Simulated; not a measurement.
# C2H4GeO: a spread of methods and bases

Aim: run C2H4GeO under a spread of inputs, and see what each costs and gives.

Program: an electronic-structure code, Gaussian basis. Level of theory: the settings change from run to run. These are calculated values, not measurements.

## (1) The relaxed structure

An earlier PBE0-D4 in a triple-zeta def2 set relaxation fixed the geometry.

SMILES `OC#[C][GeH3]`, 8 atoms, charge 0, spin multiplicity 1.

Atoms are counted from 1 here; the program's logs count them from 0.

Bond lengths: O1–C2 1.299 Å, O1–H5 0.965 Å, C2–C3 1.207 Å, C3–Ge4 1.886 Å, Ge4–H6 1.535 Å, Ge4–H7 1.535 Å, Ge4–H8 1.535 Å. Angles: C2–O1–H5 110.4°, O1–C2–C3 176.6°, C2–C3–Ge4 179.8°, C3–Ge4–H6 108.9°, C3–Ge4–H7 109.5°, C3–Ge4–H8 109.6°, H6–Ge4–H7 109.6°, H6–Ge4–H8 109.6°, H7–Ge4–H8 109.6°.

## (2) BHLYP/cc-pVDZ

This run has multiplicity 3, high accuracy.

The input, in.yaml:

```yaml
crystal:
  periodic: [false, false, false]
  atoms:
    - {symbol: O, position_ang: [2.647305, 0.986365, 0.035575]}
    - {symbol: C, position_ang: [1.433284, 0.525603, 0.013771]}
    - {symbol: C, position_ang: [0.329128, 0.041784, -0.043053]}
    - {symbol: Ge, position_ang: [-1.398759, -0.710242, -0.126472]}
    - {symbol: H, position_ang: [2.679121, 1.827666, 0.506730]}
    - {symbol: H, position_ang: [-2.403695, 0.288255, 0.465607]}
    - {symbol: H, position_ang: [-1.761422, -1.001178, -1.589588]}
    - {symbol: H, position_ang: [-1.432762, -2.015353, 0.681628]}
basis:
  gaussian: {orbitals: cc-pVDZ}
magnetization: {spin_polarized: true, initial_magnetization: 2}
hamiltonian: {xc: {name: BHLYP}}
accuracy: high
output: {forces: true}
```

Command:

```bash
$ dft run in.yaml --threads 2 --pin off --events-out ev --progress --plain --max-ram 4352MiB
```

The program printed, shortened:

```text
Functional definition: BHLYP
  name "BHLYP"
  cite "Becke, J. Chem. Phys. 98, 1372 (1993) doi:10.1063/1.464304"
  cite "Becke, Phys. Rev. A 38, 3098 (1988) doi:10.1103/PhysRevA.38.3098"
  cite "Lee, Yang & Parr, Phys. Rev. B 37, 785 (1988) doi:10.1103/PhysRevB.37.785"
[...]
1964 factors; integrals over basis functions are off by at most 4.4e-9 eV
[...]
mean field -60692.81900972 eV, -2230.4199595368 hartree, gradient 2.9e-8 eV, S^2 2.009034; 6 other end points of the search recorded, 0 dependent functions left out
[...]
reference -60692.81903846 eV, -2230.4199605930 hartree; 29, 27 occupied and 60, 62 virtual orbitals, 1964 factors
Total energy: -60692.81903846 eV, -2230.4199605930 hartree
Atom 0 at     2.647305     0.986365     0.035575 Å, force    -0.520882    -0.515032    -0.119834 eV/Å
Atom 1 at     1.433284     0.525603     0.013771 Å, force    11.024880     4.828285     0.485714 eV/Å
Atom 2 at     0.329128     0.041784    -0.043053 Å, force   -10.838146    -4.919124    -0.736136 eV/Å
Atom 3 at    -1.398759    -0.710242    -0.126472 Å, force     0.625089     0.234795    -0.204147 eV/Å
Atom 4 at     2.679121     1.827666     0.506730 Å, force     0.165672     0.417397     0.204878 eV/Å
Atom 5 at    -2.403695     0.288255     0.465607 Å, force    -0.362073    -0.041846     0.148973 eV/Å
Atom 6 at    -1.761422    -1.001178    -1.589588 Å, force     0.039217     0.066434     0.043500 eV/Å
Atom 7 at    -1.432762    -2.015353     0.681628 Å, force    -0.133757    -0.070908     0.177052 eV/Å
Dipole moment:     0.267063     0.387606     0.176143 e Å
```

It took 22 s on 2 threads of Arm Neoverse V2, shared host; peak memory 0.48 GiB.

Largest force 12.046 eV/Å, dipole 2.41 D, ⟨S²⟩ 2.009.

## (3) BLYP/def2-TZVPP

Set apart from the defaults: D4 dispersion.

in.yaml, as its differences from that of step 2:

```diff
@@ -12,6 +12,3 @@
 basis:
-  gaussian: {orbitals: cc-pVDZ}
-magnetization: {spin_polarized: true, initial_magnetization: 2}
-hamiltonian: {xc: {name: BHLYP}}
-accuracy: high
-output: {forces: true}
+  gaussian: {orbitals: def2-TZVPP}
+hamiltonian: {xc: {name: BLYP}, dispersion: d4}
```

Same command.

The program printed:

```text
Functional definition: BLYP
  name "BLYP"
  cite "Becke, Phys. Rev. A 38, 3098 (1988) doi:10.1103/PhysRevA.38.3098"
  cite "Lee, Yang & Parr, Phys. Rev. B 37, 785 (1988) doi:10.1103/PhysRevB.37.785"
  parameter beta = 0.0042
  parameter a = 0.04918
  parameter b = 0.132
  parameter c = 0.2533
  parameter d = 0.349
  exchange = b88_x(beta = beta)
  correlation = lyp_c(a = a, b = b, c = c, d = d)
1105 factors; their error is unknown
mean field evaluation 1: about -60693.9747 eV, gradient 7.2e1 eV
mean field evaluation 2: about -60675.7954 eV, gradient 1.1e2 eV
mean field evaluation 4: about -60703.9829 eV, gradient 6.6e0 eV
mean field evaluation 8: about -60704.0820 eV, gradient 1.2e-1 eV
mean field evaluation 16: about -60704.0628 eV, gradient 7.6e-5 eV
mean field -60704.06283076 eV, -2230.8331623389 hartree, gradient 1.6e-5 eV, S^2 0.000000; 0 other end points of the search recorded, 0 dependent functions left out
reference -60704.06318397 eV, -2230.8331753190 hartree; 28, 28 occupied and 169, 169 virtual orbitals, 1105 factors
Total energy: -60704.35214938 eV, -2230.8437946021 hartree
```

It took 2.4 s on 2 threads of Arm Neoverse V2, shared host.

## (4) r2SCAN/aug-pcseg-2

This run has charge +1, multiplicity 2, restricted open-shell orbitals, atoms shaken by 0.03 Å, a grid of angular degree 23, D3(BJ) dispersion.

The input, in.yaml:

```yaml
crystal:
  periodic: [false, false, false]
  atoms:
    - {symbol: O, position_ang: [2.594846, 0.984856, 0.029428]}
    - {symbol: C, position_ang: [1.421831, 0.542322, 0.004993]}
    - {symbol: C, position_ang: [0.327540, 0.035209, -0.038412]}
    - {symbol: Ge, position_ang: [-1.365710, -0.674972, -0.100559]}
    - {symbol: H, position_ang: [2.691310, 1.801009, 0.501149]}
    - {symbol: H, position_ang: [-2.437859, 0.301286, 0.480275]}
    - {symbol: H, position_ang: [-1.803288, -1.002308, -1.568217]}
    - {symbol: H, position_ang: [-1.430435, -2.019108, 0.700030]}
basis:
  gaussian: {orbitals: aug-pcseg-2, final_grid: {core_spheres: 8, valence_spheres: 7, degree: 23}}
total_charge: 1
magnetization: {spin_polarized: false, initial_magnetization: 1}
hamiltonian: {xc: {name: r2SCAN}, dispersion: d3bj}
output: {forces: true}
```

The command is unchanged.

The program printed, shortened:

```text
Warning: the engine holds no damping parameters fitted to this dispersion correction and functional, so the run takes those fitted to r2scan beside the three-body term, which d3bj leaves out (hamiltonian.dispersion, under Limitations)
Functional definition: r2SCAN
  name "r2SCAN"
  cite "Furness, Kaplan, Ning, Perdew & Sun, J. Phys. Chem. Lett. 11, 8208 (2020) doi:10.1021/acs.jpclett.0c02405"
  cite "Furness, Kaplan, Ning, Perdew & Sun, J. Phys. Chem. Lett. 11, 9248 (2020) doi:10.1021/acs.jpclett.0c03077"
  parent r2scan
[...]
1276 factors; their error is unknown
[...]
mean field -60692.62581547 eV, -2230.4128597793 hartree, gradient 9.5e-6 eV, S^2 0.750000; 6 other end points of the search recorded, 0 dependent functions left out
[...]
reference -60692.62583155 eV, -2230.4128603703 hartree; 28, 27 occupied and 261, 262 virtual orbitals, 1276 factors
Total energy: -60692.66293049 eV, -2230.4142237311 hartree
Atom 0 at     2.594846     0.984856     0.029428 Å, force    -0.546767    -1.507418    -0.830775 eV/Å
Atom 1 at     1.421831     0.542322     0.004993 Å, force     3.519960     1.581966     0.277868 eV/Å
Atom 2 at     0.327540     0.035209    -0.038412 Å, force    -2.089185    -1.062807    -0.208056 eV/Å
Atom 3 at    -1.365710    -0.674972    -0.100559 Å, force    -2.669859    -0.497790     0.018176 eV/Å
Atom 4 at     2.691310     1.801009     0.501149 Å, force     0.232817     1.400163     0.769452 eV/Å
Atom 5 at    -2.437859     0.301286     0.480275 Å, force     0.715818    -0.249827    -0.115330 eV/Å
Atom 6 at    -1.803288    -1.002308    -1.568217 Å, force     0.507753     0.018187     0.339259 eV/Å
Atom 7 at    -1.430435    -2.019108     0.700030 Å, force     0.329463     0.317527    -0.250593 eV/Å
Dipole moment:     0.789213     0.585342     0.196774 e Å
```

Wall time 54 s (2 threads of Arm Neoverse V2, shared host); peak memory 1.2 GiB.

Largest force 3.869 eV/Å.

## (5) SVWN5/def2-TZVP

This run has density fitting with cc-pVTZ-jkfit, a grid of angular degree 23.

The input, in.yaml:

```yaml
crystal:
  periodic: [false, false, false]
  atoms:
    - {symbol: O, position_ang: [2.647305, 0.986365, 0.035575]}
    - {symbol: C, position_ang: [1.433284, 0.525603, 0.013771]}
    - {symbol: C, position_ang: [0.329128, 0.041784, -0.043053]}
    - {symbol: Ge, position_ang: [-1.398759, -0.710242, -0.126472]}
    - {symbol: H, position_ang: [2.679121, 1.827666, 0.506730]}
    - {symbol: H, position_ang: [-2.403695, 0.288255, 0.465607]}
    - {symbol: H, position_ang: [-1.761422, -1.001178, -1.589588]}
    - {symbol: H, position_ang: [-1.432762, -2.015353, 0.681628]}
basis:
  gaussian: {orbitals: def2-TZVP, fitting: {mean_field: cc-pVTZ-jkfit}, final_grid: {core_spheres: 8, valence_spheres: 7, degree: 23}}
hamiltonian: {xc: {name: SVWN5}}
output: {forces: true}
```

The command is unchanged.

The program printed, shortened:

```text
Functional definition: SVWN5
  name "SVWN5"
  cite "Dirac, Proc. Camb. Phil. Soc. 26, 376 (1930) doi:10.1017/S0305004100016108"
  cite "Slater, Phys. Rev. 81, 385 (1951) doi:10.1103/PhysRev.81.385"
  cite "Vosko, Wilk & Nusair, Can. J. Phys. 58, 1200 (1980) doi:10.1139/p80-159"
[...]
564 factors; integrals over basis functions are off by at most 6.5e-1 eV
[...]
mean field -60583.65425422 eV, -2226.4082287668 hartree, gradient 2.4e-5 eV, S^2 0.000000; 0 other end points of the search recorded, 0 dependent functions left out
[...]
reference -60583.65428830 eV, -2226.4082300194 hartree; 28, 28 occupied and 137, 137 virtual orbitals, 564 factors
Total energy: -60583.65428830 eV, -2226.4082300194 hartree
Atom 0 at     2.647305     0.986365     0.035575 Å, force    -0.309265    -0.614170    -0.287428 eV/Å
Atom 1 at     1.433284     0.525603     0.013771 Å, force     0.834883     0.340470     0.028402 eV/Å
Atom 2 at     0.329128     0.041784    -0.043053 Å, force    -0.951559    -0.429761    -0.056335 eV/Å
Atom 3 at    -1.398759    -0.710242    -0.126472 Å, force     0.358060     0.152376     0.018576 eV/Å
Atom 4 at     2.679121     1.827666     0.506730 Å, force     0.084194     0.557474     0.299353 eV/Å
Atom 5 at    -2.403695     0.288255     0.465607 Å, force    -0.014997     0.024122     0.012429 eV/Å
Atom 6 at    -1.761422    -1.001178    -1.589588 Å, force    -0.004108    -0.002916    -0.034690 eV/Å
Atom 7 at    -1.432762    -2.015353     0.681628 Å, force     0.002791    -0.027595     0.019692 eV/Å
Dipole moment:     0.115330     0.353894     0.177880 e Å
```

Wall time 0.8 s (2 threads of Arm Neoverse V2, shared host).

Largest force 1.046 eV/Å, dipole 1.98 D.

## (6) PBE0/def2-TZVP

Set apart from the defaults: a grid of angular degree 11, a point charge of 0.50 e beside it, high accuracy, the search for lower states set to off.

in.yaml, as its differences from that of step 5:

```diff
@@ -12,4 +12,5 @@
 basis:
-  gaussian: {orbitals: def2-TZVP, fitting: {mean_field: cc-pVTZ-jkfit}, final_grid: {core_spheres: 8, valence_spheres: 7, degree: 23}}
-hamiltonian: {xc: {name: SVWN5}}
-output: {forces: true}
+  gaussian: {orbitals: def2-TZVP, final_grid: {core_spheres: 5, valence_spheres: 4, degree: 11}, point_charges: [{charge: 0.50, position_ang: [6.905, 0.987, -0.761]}]}
+hamiltonian: {xc: {name: PBE0}}
+accuracy: high
+scf: {lower_state_search: off}
```

Same command.

The program printed, shortened:

```text
Functional definition: PBE0
  name "PBE0"
  cite "Adamo & Barone, J. Chem. Phys. 110, 6158 (1999) doi:10.1063/1.478522"
  cite "Perdew, Burke & Ernzerhof, Phys. Rev. Lett. 77, 3865 (1996) doi:10.1103/PhysRevLett.77.3865"
  parent pbe
[...]
2800 factors; integrals over basis functions are off by at most 2.7e-8 eV
[...]
mean field -60691.68658144 eV, -2230.3783435654 hartree, gradient 6.7e-8 eV, S^2 0.000000; 0 other end points of the search recorded, 0 dependent functions left out
reference -60691.68658607 eV, -2230.3783437354 hartree; 28, 28 occupied and 137, 137 virtual orbitals, 2800 factors
Total energy: -60691.68658607 eV, -2230.3783437354 hartree
Checks for a lower state left out: stability, starts, cluster_reference, orbital_swaps, neighbouring_geometries, increment
```

It took 5 s on 2 threads of Arm Neoverse V2, shared host; peak memory 0.6 GiB.

(Part 1 of 2 ends here.)
